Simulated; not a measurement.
# CdO: stress in a strained cell

Aim: deform CdO (equal xx and yy strain of -2 %) and compute stress, forces and field gradients with LAPW, PAW and all-electron datasets made for the crystal.

Method: DFT PBEsol, scalar-relativistic.

### 1 The structure to begin with

It takes space group Fm-3m (No. 225, cubic). Conventional cell: a = 4.696 Å, b = 4.696 Å, c = 4.696 Å, α = 90.00°, β = 90.00°, γ = 90.00°. Around Cd (site symmetry m-3m) lie 6 O at 2.35 Å. O (site symmetry m-3m) is surrounded by 6 Cd at 2.35 Å.

Coordinates:

```xyz
2
Lattice="0.0000 2.3481 2.3481 2.3481 0.0000 2.3481 2.3481 2.3481 0.0000" Properties=species:S:1:pos:R:3 pbc="T T T"
Cd    0.0000    0.0000    0.0000
O     2.3481    2.3481    2.3481
```

Atoms are numbered in the order of the input: Cd1, O2.

### 2 The deformed structure

Space group Fm-3m before, I4/mmm after.

### 3 LAPW, all electrons

input.yaml

```yaml
crystal:
  lattice:
    - [0.0, 2.301187, 2.34815]
    - [2.301187, 0.0, 2.34815]
    - [2.301187, 2.301187, 0.0]
  atoms:
    - { symbol: Cd, position: [0.0, 0.0, 0.0] }
    - { symbol: O, position: [0.5, 0.5, 0.5] }
kpoints:
  mp_grid: { grid: [11, 11, 11] }
  band_path:
    path:
      - [0.0, 0.0, 0.0]
      - [0.0, 0.5, 0.5]
      - [0.25, 0.75, 0.5]
      - [0.0, 0.5, 0.0]
      - [0.0, 0.0, 0.0]
      - [0.5, 0.5, 0.0]
      - [0.37005, 0.62995, 0.0]
      - [-0.37005, 0.37005, 0.0]
      - [0.0, 0.0, 0.0]
    npoints: 5
scf:
  occupations: { method: fermi_dirac, width: 0.02 }
hamiltonian:
  xc: pbesol
  pseudopotentials: { kind: all_electron, lapw: { basis_error: 0.0005 } }
output:
  forces: true
  stress: true
  eigenvalues: true
```

On the command line:

```
> dft run input.yaml --threads 1 --pin off --max-ram 3072MiB --backend cpu --events-out ev --progress --plain --runs-dir out
```

Log, shortened:

```text
LAPW: plane waves up to 9.509 Å⁻¹, error target 5.0e-4 eV per atom; small_component_spin mean_spin; O in spheres of 1.027 Å, 8 of its electrons in bands, Dirac shells []; Cd in spheres of 1.275 Å, 30 of its electrons in bands, Dirac shells []
[...]
Pseudopotentials: kind: all_electron
Pseudopotential: Cd, LAPW, valence charge 30, Koelling and Harmon's equation, gaussian nucleus
Pseudopotential: O, LAPW, valence charge 8, Koelling and Harmon's equation, gaussian nucleus
Functional definition: PBEsol
[...]
Crystal: 2 atoms, lattice volume = 24.869 Å³
Basis set: ecut = 344.51918259852044 eV, 339 PW (Γ), exchange–correlation at level 2
Bands: 23, of which v1, the nominal top of the filled ones, is band 19 counted from 1 (18 counted from 0)
Symmetry: 16 space group operations
Space group: I4/mmm (ITA 139), of the structure as read, at distance tolerance 2.9e-5 Å
k-points: 126 of 1331
[...]
SCF iter   1: F=—  HF=-154208.047931 eV  |F-HF|=—  |Δ(HF+E_count)|=         —  Δρ=9.55e-2  dr2=3.03e0  ethr=7.98e-3  ⟨swp⟩=2.0  Hψ=17069  notcnv=0
[...]
the basis was enlarged: its passes take 99.2 KiB over the memory plan, 1 of 1 planned eigensolver slots
[...]
SCF iter   7: F=-154206.423996 eV  HF=-154206.423996 eV  |F-HF|=2.76e-8  |Δ(HF+E_count)|=   1.09e-6  Δρ=1.14e-5  dr2=2.56e-8  ethr=2.62e-8  ⟨swp⟩=2.0  Hψ=8317  notcnv=0
[...]
NSCF: frozen V_eff on 41 k-points
SCF converged after 7 iterations
Free energy (F): -154206.423996 eV
[...]
E sigma→0 (E₀):  -154206.423934 eV
Entropy (-TS):   -0.000124 eV (-0.062 meV/atom)
Fermi energy:    14.516618 eV
[...]
--- Forces (eV/Å), atoms counted from 1 ---
  atom   1  Cd     0.00000000    -0.00000000     0.00000000
  atom   2  O      0.00000000    -0.00000000     0.00000000
[...]
--- Stress (GPa, compression-positive) ---
        6.825349       0.000000       0.000000
        0.000000       6.825349       0.000000
        0.000000       0.000000       4.128731
  P = ⅓ Tr σ = 5.9265 GPa (59.265 kbar)
--- Band table (eV; the first three rows and the last of 126) ---
  k-point 0: bands = ["-488.5842", "-373.2806", "-373.2806", "-373.2725", "-373.2693", "-373.2566", "-85.8700", "-47.0003", "-46.9876", "-46.9876", "-3.2173", "7.6379", "7.6926", "7.6926", "7.9807", "8.0270", "12.8327", "12.8327", "12.9210", "14.0055", "28.7495", "31.6056", "31.6056"]
[...]
```

Run time: 24 s. Hardware: 1 thread of Arm Neoverse V2, shared host; peak memory 0.5 GiB.

Result: pressure 5.93 GPa; no gap.

### 4 Frozen-core PAW

input.yaml

```yaml
crystal:
  lattice:
    - [0.0, 2.301187, 2.34815]
    - [2.301187, 0.0, 2.34815]
    - [2.301187, 2.301187, 0.0]
  atoms:
    - { symbol: Cd, position: [0.0, 0.0, 0.0] }
    - { symbol: O, position: [0.5, 0.5, 0.5] }
kpoints:
  mp_grid: { grid: [11, 11, 11] }
scf:
  occupations: { method: fermi_dirac, width: 0.02 }
hamiltonian:
  xc: pbesol
  pseudopotentials: { kind: paw }
output:
  forces: true
  stress: true
  eigenvalues: true
  efg: { contact_densities: true }
```

On the command line:

```
> dft run input.yaml --threads 1 --pin off --max-ram 3072MiB --backend cpu --events-out ev --progress --plain --runs-dir out
```

Log, shortened:

```text
Cd: output.efg is read without spin–orbit coupling, which moves field gradients at and beside such atoms by some per cent and up to a factor of two; PAW files take it under magnetization.noncollinear and magnetization.spin_orbit
[...]
Pseudopotentials: kind: paw
Pseudopotential: Cd, paw, valence charge 20, recommended cutoff 420 eV (normal)
Pseudopotential: O, paw, valence charge 6, recommended cutoff 420 eV (normal)
[... 1 set-up line as earlier in the session ...]
[...]
Crystal: 2 atoms, lattice volume = 24.869 Å³
Basis set: ecut = 420 eV, 531 PW (Γ), exchange–correlation on 48×48×48 points (8 copies of the dense FFT grid, shifted against one another)
Bands: 17, of which v1, the nominal top of the filled ones, is band 13 counted from 1 (12 counted from 0)
[... 2 set-up lines as earlier in the session ...]
k-points: 126 of 1331
[...]
  atom   1  Cd    -0.00000000     0.00000000     0.00000000
  atom   2  O      0.00000000     0.00000000    -0.00000000
[...]
--- Stress (GPa, compression-positive) ---
        6.790648       0.000000       0.000000
        0.000000       6.790648       0.000000
        0.000000       0.000000       4.117420
  P = ⅓ Tr σ = 5.8996 GPa (58.996 kbar)
--- PAW observables at the nuclei: V_zz in 10²¹ V/m², potentials from the cell's mean, atoms counted from 1 ---
  atom   1  Cd V_zz =    +2.083493   η = 0.0000   by run symmetry: allowed
            electrostatic potential = -7711.731853 V   contact ρ = 1034339.104347 e/Å³
  atom   2  O  V_zz =    -0.506647   η = 0.0000   by run symmetry: allowed
            electrostatic potential = -629.052274 V   contact ρ = 2146.154950 e/Å³
--- Band table (eV; the first three rows and the last of 126) ---
  k-point 0: bands = ["-86.8829", "-48.0135", "-47.9998", "-47.9998", "-4.2395", "6.6235", "6.6777", "6.6777", "6.9674", "7.0147", "11.8120", "11.8120", "11.9004", "12.9832", "27.7239", "30.5916", "30.5916"]
[...]
```

It took 3.4 s on 1 thread of Arm Neoverse V2, shared host; peak memory 0.35 GiB.

This run gives: pressure 5.90 GPa; no gap; Vzz Cd1 2.08 (η = 0.00), O2 -0.51 (η = 0.00) (10²¹ V/m²).

### 5 All-electron PAW on datasets made for the crystal

Edit input.yaml of step 4 so:

```diff
@@ -14,3 +14,3 @@
   xc: pbesol
-  pseudopotentials: { kind: paw }
+  pseudopotentials: { kind: all_electron, datasets: crystal }
 output:
```

On the command line:

```
> dft run input.yaml --threads 1 --pin off --max-ram 3072MiB --backend cpu --events-out ev --progress --plain --runs-dir out
```

Log, shortened:

```text
[...]
Cd: output.efg is read without spin–orbit coupling, which moves field gradients at and beside such atoms by some per cent and up to a factor of two; PAW files take it under magnetization.noncollinear and magnetization.spin_orbit
[...]
[... 1 set-up line as earlier in the session ...]
Pseudopotential: Cd, paw, valence charge 20, recommended cutoff 380 eV (normal), Koelling and Harmon's equation, gaussian nucleus
Pseudopotential: O, paw, valence charge 6, recommended cutoff 380 eV (normal), Koelling and Harmon's equation, gaussian nucleus
[... 1 set-up line as earlier in the session ...]
[...]
Crystal: 2 atoms, lattice volume = 24.869 Å³
Basis set: ecut = 380 eV, 411 PW (Γ), exchange–correlation on 48×48×48 points (8 copies of the dense FFT grid, shifted against one another)
Bands: 13, of which v1, the nominal top of the filled ones, is band 9 counted from 1 (8 counted from 0)
[... 1 set-up line as earlier in the session ...]
[...]
  atom   1  Cd    -0.00000000     0.00000000     0.00000000
  atom   2  O      0.00000000    -0.00000000    -0.00000000
[...]
--- Stress (GPa, compression-positive) ---
        6.827428       0.000000       0.000000
        0.000000       6.827428       0.000000
        0.000000      -0.000000       4.132121
  P = ⅓ Tr σ = 5.9290 GPa (59.290 kbar)
  It holds what live shells' own plane waves past their cutoff add
--- PAW observables at the nuclei: V_zz in 10²¹ V/m², potentials from the cell's mean, atoms counted from 1 ---
  atom   1  Cd V_zz =    +2.075835   η = 0.0000   by run symmetry: allowed
            electrostatic potential = -7709.656335 V   contact ρ = 1034309.756055 e/Å³
  atom   2  O  V_zz =    -0.501502   η = 0.0000   by run symmetry: allowed
            electrostatic potential = -628.284965 V   contact ρ = 2146.674777 e/Å³
--- Band table (eV; the first three rows and the last of 126) ---
  k-point 0: bands = ["-3.2174", "7.6380", "7.6929", "7.6929", "7.9809", "8.0269", "12.8326", "12.8326", "12.9209", "14.0055", "28.7496"]
[...]
```

Wall time 11 s (1 thread of Arm Neoverse V2, shared host); peak memory 0.58 GiB.

Result: pressure 5.93 GPa; no gap; Vzz Cd1 2.08 (η = 0.00), O2 -0.50 (η = 0.00) (10²¹ V/m²).

### 6 Stress and forces compared

Stress (GPa, compression positive):

| method | xx | yy | zz | yz | xz | xy |
| --- | --- | --- | --- | --- | --- | --- |
| LAPW | 6.83 | 6.83 | 4.13 | 0.00 | 0.00 | 0.00 |
| PAW | 6.79 | 6.79 | 4.12 | 0.00 | 0.00 | 0.00 |
| crystal datasets | 6.83 | 6.83 | 4.13 | 0.00 | 0.00 | 0.00 |

| method | pressure (GPa) | Vzz Cd1 (10²¹ V/m²) | Vzz O2 (10²¹ V/m²) | SCF cycles, all passes |
| --- | --- | --- | --- | --- |
| LAPW | 5.93 | – | – | 7 |
| PAW | 5.90 | 2.08 | -0.51 | 6 |
| crystal datasets | 5.93 | 2.08 | -0.50 | 8 |

### 7 Results

```
                                 quantity                                           value
                                 pressure  LAPW 5.93, PAW 5.90, crystal datasets 5.93 GPa
largest shear or deviatoric stress (LAPW)                                        1.80 GPa
```

In words: The largest part of the stress beyond the pressure is 1.80 GPa in size, in the zz component; the atoms are carried along and not relaxed. No run of the undeformed cell stands beside it, so the pressure holds what the given cell had before the change. PAW: stress within 0.03 GPa of LAPW. Crystal datasets: stress within 0.01 GPa of LAPW.
